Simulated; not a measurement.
# C₁₂H₁₀: a spread of methods and bases

Aim: run C₁₂H₁₀ under a spread of inputs, and see what each costs and gives.

The runs use an electronic-structure code, Gaussian basis; the settings change from run to run.

## (1) The geometry

The geometry comes from an earlier relaxation with PBE0-D4 in a triple-zeta def2 set; it is a stationary point, not always the lowest conformer.

SMILES `c1cc2c3c(cccc3c1)CC2`, 22 atoms, charge 0, spin multiplicity 1.

Atoms are counted from 1 here; the program's logs count them from 0.

Bond lengths: C1–C2 1.414 Å, C1–C10 1.374 Å, C1–H13 1.085 Å, C2–C3 1.368 Å, C2–H14 1.085 Å, C3–C4 1.403 Å, C3–C12 1.506 Å, C4–C5 1.403 Å, C4–C9 1.404 Å, C5–C6 1.368 Å, C5–C11 1.506 Å, C6–C7 1.414 Å, C6–H15 1.085 Å, C7–C8 1.374 Å, C7–H16 1.085 Å, C8–C9 1.413 Å, C8–H17 1.085 Å, C9–C10 1.413 Å and more. Angles: C2–C1–C10 122.5°, C2–C1–H13 118.5°, C10–C1–H13 119.0°, C1–C2–C3 118.7°, C1–C2–H14 119.6°, C3–C2–H14 121.7°, C2–C3–C4 118.7°, C2–C3–C12 132.5°, C4–C3–C12 108.8°, C3–C4–C5 112.5°, C3–C4–C9 123.8°, C5–C4–C9 123.8°, C4–C5–C6 118.7°, C4–C5–C11 108.8°, C6–C5–C11 132.5°, C5–C6–C7 118.7°, C5–C6–H15 121.7°, C7–C6–H15 119.6° and more.

## (2) wPBEh/def2-mTZVP

Contents of in.yaml:

```yaml
crystal:
  periodic: [false, false, false]
  atoms:
    - {symbol: C, position_ang: [1.098281, -2.489909, 0.349302]}
    - {symbol: C, position_ang: [1.841653, -1.480002, -0.304571]}
    - {symbol: C, position_ang: [1.272851, -0.246115, -0.467259]}
    - {symbol: C, position_ang: [-0.024652, -0.031871, 0.021143]}
    - {symbol: C, position_ang: [-0.477095, 1.274849, -0.214933]}
    - {symbol: C, position_ang: [-1.730418, 1.623805, 0.209202]}
    - {symbol: C, position_ang: [-2.519254, 0.652915, 0.868879]}
    - {symbol: C, position_ang: [-2.074705, -0.626384, 1.099797]}
    - {symbol: C, position_ang: [-0.785121, -1.014985, 0.673091]}
    - {symbol: C, position_ang: [-0.172566, -2.278822, 0.826735]}
    - {symbol: C, position_ang: [0.604380, 2.040697, -0.931340]}
    - {symbol: C, position_ang: [1.768330, 1.026681, -1.102744]}
    - {symbol: H, position_ang: [1.552012, -3.466809, 0.476680]}
    - {symbol: H, position_ang: [2.841697, -1.698262, -0.663417]}
    - {symbol: H, position_ang: [-2.128321, 2.620498, 0.051812]}
    - {symbol: H, position_ang: [-3.512224, 0.932702, 1.203783]}
    - {symbol: H, position_ang: [-2.712176, -1.340561, 1.609864]}
    - {symbol: H, position_ang: [-0.708252, -3.081282, 1.322402]}
    - {symbol: H, position_ang: [0.916699, 2.915665, -0.354921]}
    - {symbol: H, position_ang: [0.252149, 2.414533, -1.896443]}
    - {symbol: H, position_ang: [2.683308, 1.380354, -0.620069]}
    - {symbol: H, position_ang: [2.013415, 0.872303, -2.157008]}
basis:
  gaussian: {orbitals: def2-mTZVP}
hamiltonian: {xc: {name: wPBEh}}
output: {forces: true}
```

Command:

```console
$ dft run in.yaml --threads 4 --pin off --events-out ev --progress --plain --max-ram 66560MiB --backend cpu
```

The log of the run:

```text
Functional definition: wPBEh
  name "wPBEh"
  cite "Heyd, Scuseria & Ernzerhof, J. Chem. Phys. 118, 8207 (2003) doi:10.1063/1.1564060"
  cite "Krukau, Vydrov, Izmaylov & Scuseria, J. Chem. Phys. 125, 224106 (2006) doi:10.1063/1.2404663"
  cite "Heyd & Scuseria, J. Chem. Phys. 120, 7274 (2004) doi:10.1063/1.1668634"
  cite "Ernzerhof & Perdew, J. Chem. Phys. 109, 3313 (1998) doi:10.1063/1.476928"
  cite "Perdew, Burke & Ernzerhof, Phys. Rev. Lett. 77, 3865 (1996) doi:10.1103/PhysRevLett.77.3865"
  parent pbe
  parameter a = 0.25
  parameter omega = 0.11/bohr
  exchange = wpbe_x - a*pbe_x_sr(omega) + a*exact_x_sr(omega)
  correlation = pbe_c
2461 factors; integrals over basis functions are off by at most 1.0e-3 eV
193 factors; integrals over basis functions are off by at most 2.4e-7 eV
mean field evaluation 1: about -12579.8109 eV, gradient 8.1e1 eV
mean field evaluation 2: about -12572.0682 eV, gradient 9.7e1 eV
mean field evaluation 4: about -12596.0532 eV, gradient 1.1e1 eV
mean field evaluation 8: about -12596.8389 eV, gradient 1.7e0 eV
mean field evaluation 16: about -12596.8463 eV, gradient 6.6e-4 eV
mean field -12596.84626048 eV, -462.9255616237 hartree, gradient 6.4e-5 eV, S^2 0.000000; 0 other end points of the search recorded, 0 dependent functions left out
the calculation of the forces begins
reference -12596.84631705 eV, -462.9255637024 hartree; 41, 41 occupied and 217, 217 virtual orbitals, 2461 factors
Total energy: -12596.84631705 eV, -462.9255637024 hartree
Atom 0 at     1.098281    -2.489909     0.349302 Å, force     0.030791    -0.054000     0.004703 eV/Å
Atom 1 at     1.841653    -1.480002    -0.304571 Å, force     0.024955    -0.022395    -0.003725 eV/Å
Atom 2 at     1.272851    -0.246115    -0.467259 Å, force     0.037065    -0.015676    -0.010006 eV/Å
Atom 3 at    -0.024652    -0.031871     0.021143 Å, force     0.015212     0.019720    -0.013020 eV/Å
Atom 4 at    -0.477095     1.274849    -0.214933 Å, force    -0.022121     0.034909    -0.002694 eV/Å
Atom 5 at    -1.730418     1.623805     0.209202 Å, force    -0.025407     0.021817     0.004123 eV/Å
Atom 6 at    -2.519254     0.652915     0.868879 Å, force    -0.056134     0.021255     0.016870 eV/Å
Atom 7 at    -2.074705    -0.626384     1.099797 Å, force    -0.025689    -0.012042     0.015455 eV/Å
Atom 8 at    -0.785121    -1.014985     0.673091 Å, force    -0.029611    -0.038231     0.025059 eV/Å
Atom 9 at    -0.172566    -2.278822     0.826735 Å, force    -0.006187    -0.029298     0.012297 eV/Å
Atom 10 at     0.604380     2.040697    -0.931340 Å, force     0.007217     0.059322    -0.021569 eV/Å
Atom 11 at     1.768330     1.026681    -1.102744 Å, force     0.052915     0.018405    -0.030011 eV/Å
Atom 12 at     1.552012    -3.466809     0.476680 Å, force     0.008264    -0.010685    -0.000087 eV/Å
Atom 13 at     2.841697    -1.698262    -0.663417 Å, force     0.011706    -0.007056    -0.002633 eV/Å
Atom 14 at    -2.128321     2.620498     0.051812 Å, force    -0.008872     0.010748     0.000245 eV/Å
Atom 15 at    -3.512224     0.932702     1.203783 Å, force    -0.011488     0.006519     0.002811 eV/Å
Atom 16 at    -2.712176    -1.340561     1.609864 Å, force    -0.010677    -0.008009     0.007213 eV/Å
Atom 17 at    -0.708252    -3.081282     1.322402 Å, force    -0.005331    -0.012626     0.006465 eV/Å
Atom 18 at     0.916699     2.915665    -0.354921 Å, force     0.002006     0.001346    -0.009492 eV/Å
Atom 19 at     0.252149     2.414533    -1.896443 Å, force     0.007001     0.005020     0.002976 eV/Å
Atom 20 at     2.683308     1.380354    -0.620069 Å, force    -0.000579     0.003273    -0.008497 eV/Å
Atom 21 at     2.013415     0.872303    -2.157008 Å, force     0.004965     0.007682     0.003519 eV/Å
Dipole moment:     0.107535     0.139018    -0.092189 e Å
```

Wall time 9.5 s (4 threads of AMD EPYC 7R13, shared host).

Largest force 0.064 eV/Å, dipole 0.95 D.

## (3) PBE/def2-TZVPP

Options: atoms shaken by 0.08 Å, a grid of angular degree 23, relativity set to scalar.

Contents of in.yaml:

```yaml
crystal:
  periodic: [false, false, false]
  atoms:
    - {symbol: C, position_ang: [1.135782, -2.480455, 0.271393]}
    - {symbol: C, position_ang: [1.684899, -1.556159, -0.286193]}
    - {symbol: C, position_ang: [1.350984, -0.306752, -0.395153]}
    - {symbol: C, position_ang: [0.057845, 0.037578, -0.048863]}
    - {symbol: C, position_ang: [-0.508212, 1.366602, -0.007912]}
    - {symbol: C, position_ang: [-1.684778, 1.504602, 0.267834]}
    - {symbol: C, position_ang: [-2.530957, 0.636833, 0.808291]}
    - {symbol: C, position_ang: [-2.164933, -0.607860, 1.139395]}
    - {symbol: C, position_ang: [-0.802604, -1.113160, 0.723742]}
    - {symbol: C, position_ang: [-0.143469, -2.343358, 0.841699]}
    - {symbol: C, position_ang: [0.647793, 2.052539, -0.986945]}
    - {symbol: C, position_ang: [1.763650, 0.980656, -1.112614]}
    - {symbol: H, position_ang: [1.556894, -3.442615, 0.570143]}
    - {symbol: H, position_ang: [2.873259, -1.670833, -0.776035]}
    - {symbol: H, position_ang: [-2.119935, 2.659666, 0.186997]}
    - {symbol: H, position_ang: [-3.504364, 1.040318, 1.236691]}
    - {symbol: H, position_ang: [-2.666514, -1.319700, 1.753419]}
    - {symbol: H, position_ang: [-0.836263, -3.051732, 1.253664]}
    - {symbol: H, position_ang: [0.949755, 2.959016, -0.390095]}
    - {symbol: H, position_ang: [0.214262, 2.409379, -1.938655]}
    - {symbol: H, position_ang: [2.620264, 1.417234, -0.446037]}
    - {symbol: H, position_ang: [1.817492, 0.925542, -2.093349]}
basis:
  gaussian: {orbitals: def2-TZVPP, final_grid: {core_spheres: 8, valence_spheres: 7, degree: 23}}
hamiltonian: {xc: {name: PBE}, pseudopotentials: {relativity: scalar}}
```

Command:

```console
$ dft run in.yaml --threads 4 --pin off --events-out ev --progress --plain --max-ram 66560MiB --backend cuda --devices 0, --max-vram 37GiB
```

The log of the run:

```text
Functional definition: PBE
  name "PBE"
  cite "Perdew, Burke & Ernzerhof, Phys. Rev. Lett. 77, 3865 (1996) doi:10.1103/PhysRevLett.77.3865"
  parent pbe
  parameter kappa = 0.804
  parameter beta = 0.06672455060314922
  exchange = pbe_x(kappa = kappa, mu = beta*pi^2/3)
  correlation = pbe_c(beta = beta)
2750 factors; their error is unknown
mean field evaluation 1: about -12563.7846 eV, gradient 1.1e2 eV
mean field evaluation 2: about -12501.4037 eV, gradient 1.9e2 eV
mean field evaluation 4: about -12590.0597 eV, gradient 3.8e1 eV
mean field evaluation 8: about -12593.9727 eV, gradient 6.8e-1 eV
mean field evaluation 16: about -12593.8879 eV, gradient 1.1e-2 eV
mean field -12593.88793485 eV, -462.8168451617 hartree, gradient 2.0e-5 eV, S^2 0.000000; 0 other end points of the search recorded, 0 dependent functions left out
reference -12593.88797935 eV, -462.8168467973 hartree; 41, 41 occupied and 471, 471 virtual orbitals, 2750 factors
Total energy: -12593.88797935 eV, -462.8168467973 hartree
Relativity: scalar
```

Wall time 6 s (1 × H100 (card shared with other runs) with 4 threads of AMD EPYC 7R13, shared host).

## (4) RPBE/def2-TZVP

Set apart from the defaults: unrestricted orbitals, atoms shaken by 0.03 Å.

Contents of in.yaml:

```yaml
crystal:
  periodic: [false, false, false]
  atoms:
    - {symbol: C, position_ang: [1.130001, -2.458200, 0.350506]}
    - {symbol: C, position_ang: [1.846693, -1.487843, -0.326868]}
    - {symbol: C, position_ang: [1.272937, -0.260109, -0.442424]}
    - {symbol: C, position_ang: [-0.007316, 0.024090, 0.073404]}
    - {symbol: C, position_ang: [-0.468197, 1.298912, -0.201581]}
    - {symbol: C, position_ang: [-1.739656, 1.628886, 0.234108]}
    - {symbol: C, position_ang: [-2.507930, 0.651888, 0.858981]}
    - {symbol: C, position_ang: [-2.060926, -0.619766, 1.099011]}
    - {symbol: C, position_ang: [-0.790832, -1.002563, 0.676895]}
    - {symbol: C, position_ang: [-0.222367, -2.278275, 0.826132]}
    - {symbol: C, position_ang: [0.568524, 2.080404, -0.957247]}
    - {symbol: C, position_ang: [1.720128, 1.079232, -1.084809]}
    - {symbol: H, position_ang: [1.513677, -3.456154, 0.477190]}
    - {symbol: H, position_ang: [2.827130, -1.709513, -0.672903]}
    - {symbol: H, position_ang: [-2.104405, 2.591846, 0.021645]}
    - {symbol: H, position_ang: [-3.494626, 0.961060, 1.205109]}
    - {symbol: H, position_ang: [-2.717336, -1.364203, 1.599504]}
    - {symbol: H, position_ang: [-0.675198, -3.071310, 1.322900]}
    - {symbol: H, position_ang: [0.817299, 2.932908, -0.349694]}
    - {symbol: H, position_ang: [0.287522, 2.415352, -1.927612]}
    - {symbol: H, position_ang: [2.650403, 1.418342, -0.554816]}
    - {symbol: H, position_ang: [2.036797, 0.858449, -2.194824]}
basis:
  gaussian: {orbitals: def2-TZVP}
magnetization: {spin_polarized: true, initial_magnetization: 0}
hamiltonian: {xc: {name: RPBE}}
output: {forces: true}
```

Same command.

The log of the run:

```text
Functional definition: RPBE
  name "RPBE"
  cite "Hammer, Hansen & Nørskov, Phys. Rev. B 59, 7413 (1999) doi:10.1103/PhysRevB.59.7413"
  cite "Perdew, Burke & Ernzerhof, Phys. Rev. Lett. 77, 3865 (1996) doi:10.1103/PhysRevLett.77.3865"
  parameter kappa = 0.804
  parameter beta = 0.06672455060314922
  exchange = rpbe_x(kappa = kappa, mu = beta*pi^2/3)
  correlation = pbe_c(beta = beta)
2600 factors; their error is unknown
mean field evaluation 1: about -12588.8208 eV, gradient 6.7e1 eV
mean field evaluation 2: about -12551.4534 eV, gradient 1.1e2 eV
mean field evaluation 4: about -12610.6873 eV, gradient 1.7e1 eV
mean field evaluation 8: about -12612.2108 eV, gradient 2.5e-1 eV
mean field evaluation 16: about -12612.1086 eV, gradient 1.6e-2 eV
mean field -12612.10853776 eV, -463.4864399686 hartree, gradient 1.7e-5 eV, S^2 0.000000; 0 other end points of the search recorded, 0 dependent functions left out
the calculation of the forces begins
reference -12612.10859743 eV, -463.4864421612 hartree; 41, 41 occupied and 391, 391 virtual orbitals, 2600 factors
Total energy: -12612.10859743 eV, -463.4864421612 hartree
Atom 0 at     1.130001    -2.458200     0.350506 Å, force    -2.840158    -1.127987     1.082493 eV/Å
Atom 1 at     1.846693    -1.487843    -0.326868 Å, force     0.158750     0.184882     0.158996 eV/Å
Atom 2 at     1.272937    -0.260109    -0.442424 Å, force    -0.328938     2.639589    -0.619725 eV/Å
Atom 3 at    -0.007316     0.024090     0.073404 Å, force     0.338134    -2.040946    -0.135894 eV/Å
Atom 4 at    -0.468197     1.298912    -0.201581 Å, force    -0.915716     0.554939    -0.060441 eV/Å
Atom 5 at    -1.739656     1.628886     0.234108 Å, force     1.256422    -0.295109    -0.638345 eV/Å
Atom 6 at    -2.507930     0.651888     0.858981 Å, force    -1.257915     0.480311     0.711418 eV/Å
Atom 7 at    -2.060926    -0.619766     1.099011 Å, force    -1.361830    -0.977915     0.700083 eV/Å
Atom 8 at    -0.790832    -1.002563     0.676895 Å, force     0.276565     0.085976     0.231118 eV/Å
Atom 9 at    -0.222367    -2.278275     0.826132 Å, force     3.470253     1.172162    -1.499059 eV/Å
Atom 10 at     0.568524     2.080404    -0.957247 Å, force     0.214006    -0.812071     0.836555 eV/Å
Atom 11 at     1.720128     1.079232    -1.084809 Å, force     2.429198    -1.376320    -1.319105 eV/Å
Atom 12 at     1.513677    -3.456154     0.477190 Å, force     0.506454    -0.470119     0.030597 eV/Å
Atom 13 at     2.827130    -1.709513    -0.672903 Å, force     0.983024    -0.132466    -0.471857 eV/Å
Atom 14 at    -2.104405     2.591846     0.021645 Å, force    -0.816172     1.379715    -0.134305 eV/Å
Atom 15 at    -3.494626     0.961060     1.205109 Å, force    -0.204073    -0.152296     0.048305 eV/Å
Atom 16 at    -2.717336    -1.364203     1.599504 Å, force     0.265922     0.415142    -0.234440 eV/Å
Atom 17 at    -0.675198    -3.071310     1.322900 Å, force    -1.101772    -1.410442     0.888261 eV/Å
Atom 18 at     0.817299     2.932908    -0.349694 Å, force     0.484127     0.839735     0.216826 eV/Å
Atom 19 at     0.287522     2.415352    -1.927612 Å, force    -0.696983     0.487835    -0.989301 eV/Å
Atom 20 at     2.650403     1.418342    -0.554816 Å, force    -0.406120    -0.031279    -0.450924 eV/Å
Atom 21 at     2.036797     0.858449    -2.194824 Å, force    -0.453178     0.586665     1.648743 eV/Å
Dipole moment:     0.093465     0.138449    -0.087513 e Å
```

Run time: 7.5 s. Hardware: 1 × H100 (card shared with other runs) with 4 threads of AMD EPYC 7R13, shared host.

Largest force 3.958 eV/Å, dipole 0.91 D, ⟨S²⟩ 0.000.

## (5) B97/def2-TZVPD

This run has the search for lower states set to off.

Contents of in.yaml:

```yaml
crystal:
  periodic: [false, false, false]
  atoms:
    - {symbol: C, position_ang: [1.098281, -2.489909, 0.349302]}
    - {symbol: C, position_ang: [1.841653, -1.480002, -0.304571]}
    - {symbol: C, position_ang: [1.272851, -0.246115, -0.467259]}
    - {symbol: C, position_ang: [-0.024652, -0.031871, 0.021143]}
    - {symbol: C, position_ang: [-0.477095, 1.274849, -0.214933]}
    - {symbol: C, position_ang: [-1.730418, 1.623805, 0.209202]}
    - {symbol: C, position_ang: [-2.519254, 0.652915, 0.868879]}
    - {symbol: C, position_ang: [-2.074705, -0.626384, 1.099797]}
    - {symbol: C, position_ang: [-0.785121, -1.014985, 0.673091]}
    - {symbol: C, position_ang: [-0.172566, -2.278822, 0.826735]}
    - {symbol: C, position_ang: [0.604380, 2.040697, -0.931340]}
    - {symbol: C, position_ang: [1.768330, 1.026681, -1.102744]}
    - {symbol: H, position_ang: [1.552012, -3.466809, 0.476680]}
    - {symbol: H, position_ang: [2.841697, -1.698262, -0.663417]}
    - {symbol: H, position_ang: [-2.128321, 2.620498, 0.051812]}
    - {symbol: H, position_ang: [-3.512224, 0.932702, 1.203783]}
    - {symbol: H, position_ang: [-2.712176, -1.340561, 1.609864]}
    - {symbol: H, position_ang: [-0.708252, -3.081282, 1.322402]}
    - {symbol: H, position_ang: [0.916699, 2.915665, -0.354921]}
    - {symbol: H, position_ang: [0.252149, 2.414533, -1.896443]}
    - {symbol: H, position_ang: [2.683308, 1.380354, -0.620069]}
    - {symbol: H, position_ang: [2.013415, 0.872303, -2.157008]}
basis:
  gaussian: {orbitals: def2-TZVPD}
hamiltonian: {xc: {name: B97}}
scf: {lower_state_search: off}
```

Launched as before.

The log of the run:

```text
Functional definition: B97
  name "B97"
  cite "Becke, J. Chem. Phys. 107, 8554 (1997) doi:10.1063/1.475007"
  parameter cx = 0.1943
  parameter cx0 = 0.8094
  parameter cx1 = 0.5073
  parameter cx2 = 0.7481
  parameter css0 = 0.1737
  parameter css1 = 2.3487
  parameter css2 = -2.4868
  parameter cos0 = 0.9454
  parameter cos1 = 0.7471
  parameter cos2 = -4.5961
  exchange = spin_sum(e_x_unif_s*poly(b97_u_x, cx0, cx1, cx2)) + cx*exact_x
  correlation = spin_sum(e_c_pw_same_spin*poly(b97_u_same, css0, css1, css2))
      + integral(e_c_pw_opposite_spin*poly(b97_u_opposite, cos0, cos1, cos2))
these checks for a lower state are left out or cut short: stability, starts, cluster_reference, orbital_swaps, neighbouring_geometries, increment
2598 factors; their error is unknown
mean field evaluation 1: about -12590.6307 eV, gradient 8.2e1 eV
mean field evaluation 2: about -12580.9429 eV, gradient 1.0e2 eV
mean field evaluation 4: about -12607.2154 eV, gradient 1.1e1 eV
mean field evaluation 8: about -12607.5229 eV, gradient 5.3e-1 eV
mean field evaluation 16: about -12607.4709 eV, gradient 1.6e-3 eV
mean field -12607.47086746 eV, -463.3160087285 hartree, gradient 6.9e-6 eV, S^2 0.000000; 0 other end points of the search recorded, 0 dependent functions left out
reference -12607.47090704 eV, -463.3160101831 hartree; 41, 41 occupied and 493, 493 virtual orbitals, 2598 factors
Total energy: -12607.47090704 eV, -463.3160101831 hartree
Checks for a lower state left out: stability, starts, cluster_reference, orbital_swaps, neighbouring_geometries, increment
```

It took 3.6 s on 1 × H100 (card shared with other runs) with 4 threads of AMD EPYC 7R13, shared host.

## (6) B2GP-PLYP/aug-cc-pVTZ

in.yaml, as its differences from that of step 5:

```diff
@@ -26,4 +26,4 @@
 basis:
-  gaussian: {orbitals: def2-TZVPD}
-hamiltonian: {xc: {name: B97}}
-scf: {lower_state_search: off}
+  gaussian: {orbitals: aug-cc-pVTZ}
+hamiltonian: {xc: {name: B2GP-PLYP}}
+output: {forces: true}
```

Same command.

The log of the run:

```text
Functional definition: B2GP-PLYP
  name "B2GP-PLYP"
  cite "Karton, Tarnopolsky, Lamère, Schatz & Martin, J. Phys. Chem. A 112, 12868 (2008) doi:10.1021/jp801805p"
  cite "Becke, Phys. Rev. A 38, 3098 (1988) doi:10.1103/PhysRevA.38.3098"
  cite "Lee, Yang & Parr, Phys. Rev. B 37, 785 (1988) doi:10.1103/PhysRevB.37.785"
  parameter a = 0.65
  parameter c = 0.36
  exchange = (1 - a)*b88_x + a*exact_x
  correlation = (1 - c)*lyp_c + c*(mp2_os + mp2_ss)
4508 factors; integrals over basis functions are off by at most 1.1e-3 eV
mean field evaluation 1: about -12565.0398 eV, gradient 6.6e1 eV
mean field evaluation 2: about -12565.2721 eV, gradient 6.6e1 eV
mean field evaluation 4: about -12576.1574 eV, gradient 1.1e1 eV
mean field evaluation 8: about -12576.4453 eV, gradient 3.0e-1 eV
mean field evaluation 16: about -12576.4455 eV, gradient 1.8e-4 eV
mean field -12576.44554992 eV, -462.1758493386 hartree, gradient 6.3e-6 eV, S^2 0.000000; 0 other end points of the search recorded, 0 dependent functions left out
12 core orbitals not correlated: weight in the atoms' cores, before any rotation towards them, 1.000 or more for the frozen orbitals, at most 0.000 for the correlated occupied ones
reference -12576.44575261 eV, -462.1758567875 hartree; 29, 29 occupied and 741, 741 virtual orbitals, 4508 factors
second order -60.35208536 eV of doubles, -0.00000000 eV of singles
the calculation of the forces begins
Total energy: -12598.17250334 eV, -462.9743001498 hartree
Atom 0 at     1.098281    -2.489909     0.349302 Å, force     0.171081    -0.274225     0.017055 eV/Å
Atom 1 at     1.841653    -1.480002    -0.304571 Å, force     0.244894    -0.066867    -0.083622 eV/Å
Atom 2 at     1.272851    -0.246115    -0.467259 Å, force    -0.000891     0.000662     0.000815 eV/Å
Atom 3 at    -0.024652    -0.031871     0.021143 Å, force     0.000493     0.000689    -0.000395 eV/Å
Atom 4 at    -0.477095     1.274849    -0.214933 Å, force     0.000508    -0.001246    -0.000361 eV/Å
Atom 5 at    -1.730418     1.623805     0.209202 Å, force    -0.109753     0.241585    -0.032244 eV/Å
Atom 6 at    -2.519254     0.652915     0.868879 Å, force    -0.287439     0.123821     0.082529 eV/Å
Atom 7 at    -2.074705    -0.626384     1.099797 Å, force    -0.119868    -0.232266     0.128785 eV/Å
Atom 8 at    -0.785121    -1.014985     0.673091 Å, force    -0.018500    -0.023862     0.015507 eV/Å
Atom 9 at    -0.172566    -2.278822     0.826735 Å, force    -0.191506    -0.170409     0.138616 eV/Å
Atom 10 at     0.604380     2.040697    -0.931340 Å, force    -0.009705     0.360234    -0.112002 eV/Å
Atom 11 at     1.768330     1.026681    -1.102744 Å, force     0.333833     0.058783    -0.165901 eV/Å
Atom 12 at     1.552012    -3.466809     0.476680 Å, force    -0.064677     0.132950    -0.016110 eV/Å
Atom 13 at     2.841697    -1.698262    -0.663417 Å, force    -0.132409     0.024436     0.049010 eV/Å
Atom 14 at    -2.128321     2.620498     0.051812 Å, force     0.048536    -0.132838     0.022945 eV/Å
Atom 15 at    -3.512224     0.932702     1.203783 Å, force     0.135721    -0.041106    -0.044832 eV/Å
Atom 16 at    -2.712176    -1.340561     1.609864 Å, force     0.076692     0.097243    -0.065155 eV/Å
Atom 17 at    -0.708252    -3.081282     1.322402 Å, force     0.074918     0.098816    -0.064872 eV/Å
Atom 18 at     0.916699     2.915665    -0.354921 Å, force    -0.031809    -0.121388    -0.070471 eV/Å
Atom 19 at     0.252149     2.414533    -1.896443 Å, force     0.050347    -0.059751     0.120743 eV/Å
Atom 20 at     2.683308     1.380354    -0.620069 Å, force    -0.126918    -0.039249    -0.055115 eV/Å
Atom 21 at     2.013415     0.872303    -2.157008 Å, force    -0.043545     0.023989     0.135074 eV/Å
Dipole moment:     0.104468     0.135053    -0.089560 e Å
```

Run time: 23 s. Hardware: 1 × H100 (card shared with other runs) with 4 threads of AMD EPYC 7R13, shared host; peak host memory 12 GiB.

Largest force 0.377 eV/Å, dipole 0.93 D.

(Continued in part 2 of 2.)
